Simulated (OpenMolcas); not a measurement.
# C2H4ClSi (SMILES C=C[SiH]Cl): a chain of runs, part 4 of 4

OpenMolcas 26.06. Earlier steps stand in the parts before.

### 6 The energy along one coordinate at MC-PDFT[tPBE](3,3)/ANO-RCC-VDZP (DKH2, RICD fitting) (run 5)

step5.inp

```
>>> COPY $CurrDir/step2.RasOrb $Project.RasOrb
>>> ForEach K in (1, 2, 3, 4, 5, 6, 7, 8, 9)

&GATEWAY
  Coord=$CurrDir/point$K.xyz
  Basis=ANO-RCC-VDZP
  Group=NoSym
  RICD

&SEWARD

&RASSCF
  FileOrb=$Project.RasOrb
  Spin=2
  Nactel=3 0 0
  Inactive=22
  Ras2=3
  OrbListing=Nothing
  OrbAppear=Compact

&MCPDFT
  KSDFT=T:PBE
>>> EndDo
```

Run with:

```bash
export MOLCAS_MEM=1860
pymolcas step5.inp > step5.log
```

What it wrote:

```text
--- Start Module: gateway ---

                                              &GATEWAY

                       available to each process: 1.9 GB of memory, 1 thread

++    Symmetry information:
      ---------------------

                    Character Table for C1

                             E
                    a        1  x, y, xy, Rz, z, xz, Ry, yz, Rx, I
--

++    Basis set information:
      ----------------------

      Basis set label: C.ANO-RCC...3S2P1D.

      Electronic valence basis set:
      ------------------
      Associated Effective Charge   6.000000 au
      Associated Actual Charge      6.000000 au
      Nuclear Model: Point charge

      Shell  nPrim  nBasis  Cartesian Spherical Contaminant
         s      14       3        X
         p       9       2        X
         d       4       1                 X

      Basis set label: SI.ANO-RCC...4S3P1D.

      Electronic valence basis set:
      ------------------
      Associated Effective Charge  14.000000 au
      Associated Actual Charge     14.000000 au
      Nuclear Model: Point charge

      Shell  nPrim  nBasis  Cartesian Spherical Contaminant
         s      17       4        X
         p      12       3        X
         d       5       1                 X

      Basis set label: CL.ANO-RCC...4S3P1D.

      Electronic valence basis set:
      ------------------
      Associated Effective Charge  17.000000 au
      Associated Actual Charge     17.000000 au
      Nuclear Model: Point charge

      Shell  nPrim  nBasis  Cartesian Spherical Contaminant
         s      17       4        X
         p      12       3        X
         d       5       1                 X

      Basis set label: H.ANO-RCC...2S1P.

      Electronic valence basis set:
      ------------------
      Associated Effective Charge   1.000000 au
      Associated Actual Charge      1.000000 au
      Nuclear Model: Point charge

      Shell  nPrim  nBasis  Cartesian Spherical Contaminant
         s       8       2        X
         p       4       1        X
--

++    Molecular structure info:
      -------------------------

                    ************************************************
                    **** Cartesian Coordinates / bohr, angstrom ****
                    ************************************************

     Center  Label                x              y              z                     x              y              z
        1      C1               1.198423       1.551673      -1.247750              0.634178       0.821110      -0.660281
        2      C2               1.163463      -0.515120       0.198079              0.615678      -0.272590       0.104819
        3      SI3             -1.731787      -1.603414       1.788662             -0.916422      -0.848490       0.946519
[... 4 lines of this table left out ...]
        8      H8              -4.023457      -0.538553       0.549757             -2.129122      -0.284990       0.290919

                    ***************************************
                    *    InterNuclear Distances / bohr    *
                    ***************************************

               1 C1            2 C2            3 SI3           4 CL4           5 H5            6 H6
    1 C1       0.000000
    2 C2       2.522554        0.000000
    3 SI3      5.268823        3.478046        0.000000
    4 CL4      7.955570        5.761450        3.501663        0.000000
    5 H5       2.053444        4.006408        5.585148        8.566529        0.000000
    6 H6       2.052408        4.008537        7.191314        9.642350        3.483535        0.000000
    7 H7       3.953985        2.055811        4.816046        6.175850        5.809905        4.611520
    8 H8       5.904923        5.198881        2.814350        5.157839        5.213410        7.947947

               7 H7            8 H8
    7 H7       0.000000
    8 H8       7.016685        0.000000

                    *******************************************
                    *    InterNuclear Distances / angstrom    *
                    *******************************************

               1 C1            2 C2            3 SI3           4 CL4           5 H5            6 H6
    1 C1       0.000000
    2 C2       1.334878        0.000000
    3 SI3      2.788141        1.840503        0.000000
    4 CL4      4.209906        3.048828        1.853000        0.000000
    5 H5       1.086636        2.120100        2.955533        4.533212        0.000000
    6 H6       1.086087        2.121227        3.805479        5.102512        1.843407        0.000000
    7 H7       2.092359        1.087888        2.548542        3.268119        3.074469        2.440312
    8 H8       3.124750        2.751130        1.489290        2.729411        2.758818        4.205873

               7 H7            8 H8
    7 H7       0.000000
    8 H8       3.713070        0.000000

                    **************************************
                    *    Valence Bond Angles / degree    *
                    **************************************
                          Atom centers                 Phi
                      2 C2       1 C1       5 H5       121.88
                      2 C2       1 C1       6 H6       122.04
                      5 H5       1 C1       6 H6       116.08
                      1 C1       2 C2       7 H7       119.10

[... 150 lines left out ...]
      Convergence after 25 iterations
[... 12 lines left out ...]
      conf/sym  111     Coeff  Weight
[... 14 lines left out ...]
      RASSCF energy for state  1                   -828.57067650
[... 42 lines left out ...]
      Dipole Moment (debye):
[... 129 lines left out ...]
      Wave function energy weight                0.00
[... 274 lines left out ...]
      Nuclear repulsion energy =  182.85968321
[... 88 lines left out ...]
      printout of CI-coefficients larger than  0.05 for root  1
[... 9 lines left out ...]
      *                                                    Final results                                                     *
[... 19 lines left out ...]
::    RASSCF root number  1 Total energy:   -828.59682894
[... 103 lines left out ...]
      Spin density orbitals for root   1 are written to the SPDORB.1 file
[... 117 lines left out ...]
      Total MCPDFT energy for state   1                                  -829.92052862
[... 290 lines left out ...]
      Convergence after 19 iterations
[... 12 lines left out ...]
      conf/sym  111     Coeff  Weight
[... 14 lines left out ...]
      RASSCF energy for state  1                   -828.59111158
[... 42 lines left out ...]
      Dipole Moment (debye):
[... 129 lines left out ...]
      Wave function energy weight                0.00
[... 274 lines left out ...]
      Nuclear repulsion energy =  166.44928819
[... 88 lines left out ...]
      printout of CI-coefficients larger than  0.05 for root  1
[... 10 lines left out ...]
      *                                                    Final results                                                     *
[... 19 lines left out ...]
::    RASSCF root number  1 Total energy:   -828.56343558
[... 103 lines left out ...]
      Spin density orbitals for root   1 are written to the SPDORB.1 file
[... 117 lines left out ...]
      Total MCPDFT energy for state   1                                  -829.88583801
[... 290 lines left out ...]
      Convergence after 14 iterations
[... 12 lines left out ...]
      conf/sym  111     Coeff  Weight
[... 15 lines left out ...]
      RASSCF energy for state  1                   -828.52353705
[... 42 lines left out ...]
      Dipole Moment (debye):
[... 130 lines left out ...]
      Wave function energy weight                0.00
[... 274 lines left out ...]
      Nuclear repulsion energy =  147.72179827
[... 88 lines left out ...]
      printout of CI-coefficients larger than  0.05 for root  1
[... 11 lines left out ...]
      *                                                    Final results                                                     *
[... 19 lines left out ...]
::    RASSCF root number  1 Total energy:   -828.48772831
[... 104 lines left out ...]
      Spin density orbitals for root   1 are written to the SPDORB.1 file
[... 117 lines left out ...]
      Total MCPDFT energy for state   1                                  -829.80587197
[... 290 lines left out ...]
      Convergence after 29 iterations
[... 12 lines left out ...]
      conf/sym  111     Coeff  Weight
[... 14 lines left out ...]
      RASSCF energy for state  1                   -828.48374430
[... 42 lines left out ...]
      Dipole Moment (debye):
[... 131 lines left out ...]
      Wave function energy weight                0.00
[... 274 lines left out ...]
      Nuclear repulsion energy =  131.17024783
[... 88 lines left out ...]
      printout of CI-coefficients larger than  0.05 for root  1
[... 9 lines left out ...]
      *                                                    Final results                                                     *
[... 19 lines left out ...]
::    RASSCF root number  1 Total energy:   -828.48320061
[... 105 lines left out ...]
      Spin density orbitals for root   1 are written to the SPDORB.1 file
[... 117 lines left out ...]
      Total MCPDFT energy for state   1                                  -829.77772784
[... 290 lines left out ...]
      Convergence after 10 iterations
[... 12 lines left out ...]
      conf/sym  111     Coeff  Weight
[... 14 lines left out ...]
      RASSCF energy for state  1                   -828.48286816
[... 42 lines left out ...]
      Dipole Moment (debye):
[... 46 lines left out ...]
++    Natural Bond Order analysis
      ---------------------------
      Based on LoProp computed density
      -------------------------------------------------------------------------------------
      Atom A       Atom B       Bond Order | Atom A       Atom B       Bond Order
        C2           SI3            0.793  |   SI3          H8             0.783
      -------------------------------------------------------------------------------------
      NBO located      3.151 electrons involved in    2 bonds.
      NBO located      0.998 non-bonded electrons on atom C1
      NBO located      0.994 non-bonded electrons on atom C2
      NBO located      0.991 non-bonded electrons on atom SI3
      NBO located      1.002 non-bonded electrons on atom SI3
      NBO located      0.998 non-bonded electrons on atom SI3
      NBO located      1.000 non-bonded electrons on atom SI3
      NBO located      1.000 non-bonded electrons on atom SI3
      NBO located      1.001 non-bonded electrons on atom CL4
      NBO located      1.000 non-bonded electrons on atom CL4
      NBO located      1.000 non-bonded electrons on atom CL4
      NBO located      1.000 non-bonded electrons on atom CL4
      NBO located      1.000 non-bonded electrons on atom CL4
      NBO located      1.000 non-bonded electrons on atom CL4
      NBO located      1.000 non-bonded electrons on atom CL4
      The remaining    8.737 electrons are to be considered as diffuse
--

--

      Average orbitals are written to the RASORB file
      Natural orbitals for root   1 are written to the RASORB.1 file
      Spin density orbitals for root   1 are written to the SPDORB.1 file

--- Stop Module: rasscf /rc=_RC_ALL_IS_WELL_ ---
--- Module rasscf spent 2 seconds ---

--- Start Module: mcpdft ---

                                              &MCPDFT

                       available to each process: 1.9 GB of memory, 1 thread

 ###############################################################################
 ###    WARNING: Deprecation warning: KSDF should be replaced                ###
 ###    with FUNC keyword                                                    ###
 ###############################################################################

++    Wave function specifications:
      -----------------------------

      Number of closed shell electrons          44
      Number of electrons in active shells       3
      Max number of holes in RAS1 space          0
      Max nr of electrons in RAS3 space          0
      Number of inactive orbitals               22
      Number of active orbitals                  3
      Number of secondary orbitals              59
      Spin quantum number                      0.5
      State symmetry                             1
      Number of CSFs                             8
      Number of RASSCF root(s) available         1
--

++    Orbital specifications:
      -----------------------

      Symmetry species                           1
                                                 a
      Frozen orbitals                            0
      Inactive orbitals                         22
      Active orbitals                            3
      RAS1 orbitals                              0
      RAS2 orbitals                              3
      RAS3 orbitals                              0
      Secondary orbitals                        59
      Deleted orbitals                           0
      Number of basis functions                 84
--

++    MCPDFT specifications:
      ----------------------

      Cholesky decomposition                     On
      Type of calculation                        MC-PDFT
      On-Top Functional                          T:PBE
      Exchange scaling factor                    1.00
      Correlation scaling factor                 1.00
      Wave function energy weight                0.00
--

      Numerical integration parameters
      --------------------------------
      Radial quadrature type:                         MHL
      Size of radial grid:                            75
      Lebedev angular grid:                           29
      Angular grid pruned with the crowding factor:  3.00E+00
                                 and fading factor:  6.00E+00
      Screening threshold for integral computation:   1.00E-11
      Radial quadrature accuracy:                     1.00E-25
      Maximum batch size:                             128
      AO values are stored on disk

++    DFT functional specifications:
      ------------------------------
      Using Libxc version: 6.2.2
      Please cite the following reference:
      S. Lehtola, C. Steigemann, M. J.T. Oliveira, and M. A.L. Marques.,  SoftwareX 7, 1–5 (2018) doi:10.1016/j.softx.2017.11.002

      * Perdew, Burke & Ernzerhof
        - J. P. Perdew, K. Burke, and M. Ernzerhof.,  Phys. Rev. Lett. 77, 3865 (1996) doi:10.1103/PhysRevLett.77.3865
        - J. P. Perdew, K. Burke, and M. Ernzerhof.,  Phys. Rev. Lett. 78, 1396 (1997) doi:10.1103/PhysRevLett.78.1396
      * Perdew, Burke & Ernzerhof
        - J. P. Perdew, K. Burke, and M. Ernzerhof.,  Phys. Rev. Lett. 77, 3865 (1996) doi:10.1103/PhysRevLett.77.3865
        - J. P. Perdew, K. Burke, and M. Ernzerhof.,  Phys. Rev. Lett. 78, 1396 (1997) doi:10.1103/PhysRevLett.78.1396
--
   File JOBOLD not found -- use JOBIPH.
      The MO-coefficients are taken from the file:
      JOBIPH
 Reference MC-SCF energies taken from JOBIPH

++    MC-PDFT RESULTS, STATE 0001
      ---------------------------

      MCSCF reference energy                                             -828.48286816

      Integrated total density:                                                 47.001
      Integrated alpha density before functional transformation:                24.000
      Integrated  beta density before functional transformation:                23.000
      Integrated alpha density  after functional transformation:                24.508
      Integrated  beta density  after functional transformation:                22.493
      Integrated alpha tau     before functional transformation:                 0.000
      Integrated  beta tau     before functional transformation:                 0.000
      Integrated alpha tau      after functional transformation:                 0.000
      Integrated  beta tau      after functional transformation:                 0.000
      NOTE:
      Densities after transformation are intermediate quantities
      and should not be interpreted as real spin densities

      Exchange energy scaling factor                                          1.000000
      Correlation energy scaling factor                                       1.000000

      Integrated alpha exchange energy                                      -30.214780
      Integrated beta  exchange energy                                      -29.331231
      Integrated  correlation   energy                                       -1.651540

      Nuclear Repulsion energy                                            122.55667660
      CASSCF contribution energy                                         -768.57970591
      On-top energy                                                       -61.19755101

      Total MCPDFT energy for state   1                                  -829.77725692
--

::    MCPDFT root number  1 Total energy:   -829.77725692

--- Stop Module: mcpdft /rc=_RC_ALL_IS_WELL_ ---
--- Module mcpdft spent 1 second ---

>>> END FOREACH

.##################.
.# Happy landing! #.
.##################.

    Timing: Wall=81.32 User=75.42 System=5.76
```

Run time: 82 s. Hardware: 1 thread of Arm Neoverse V1, shared host; peak memory 0.086 GiB.

The scan, from its lowest point:

| Cl4–Si3 (Å) | energy (kJ/mol) |
| --- | --- |
| 1.853 | 62.4 |
| 2.059 | 0.0 |
| 2.265 | 17.8 |
| 2.574 | 91.1 |
| 2.986 | 192.2 |
| 3.501 | 301.0 |
| 4.119 | 369.0 |
| 4.942 | 374.9 |
| 6.178 | 376.2 |

### 7 Summary of results

This closing draws on all 4 parts.

| quantity | value |
| --- | --- |
| run 1, ROHF/ANO-RCC-MB: total energy | -828.33904 Eh |
| run 1, ROHF/ANO-RCC-MB: dipole moment | 2.76 D |
| run 2, CASSCF(3,3)/ANO-RCC-VDZP: total energy | -828.59684 Eh |
| run 2, CASSCF(3,3)/ANO-RCC-VDZP: dipole moment (CASSCF density) | 2.30 D |
| run 3, CASPT2(3,3)/ANO-RCC-VDZP: lowest energy of the scan | -829.08082 Eh |
| run 4, SC-NEVPT2(3,3)/ANO-RCC-VDZP: lowest energy of the scan | -829.07943 Eh |
| run 5, MC-PDFT[tPBE](3,3)/ANO-RCC-VDZP: lowest energy of the scan | -829.92053 Eh |

Mulliken charges (run 1, ROHF/ANO-RCC-MB) run from -0.42 on C2 to +0.65 on Si3; they depend strongly on the basis. Mulliken charges (run 2, CASSCF(3,3)/ANO-RCC-VDZP) run from -0.31 on Cl4 to +0.52 on Si3. The run (run 3, CASPT2(3,3)/ANO-RCC-VDZP) may have ended on a state above the lowest. The run (run 4, SC-NEVPT2(3,3)/ANO-RCC-VDZP) may have ended on a state above the lowest. The run (run 5, MC-PDFT[tPBE](3,3)/ANO-RCC-VDZP) may have ended on a state above the lowest.
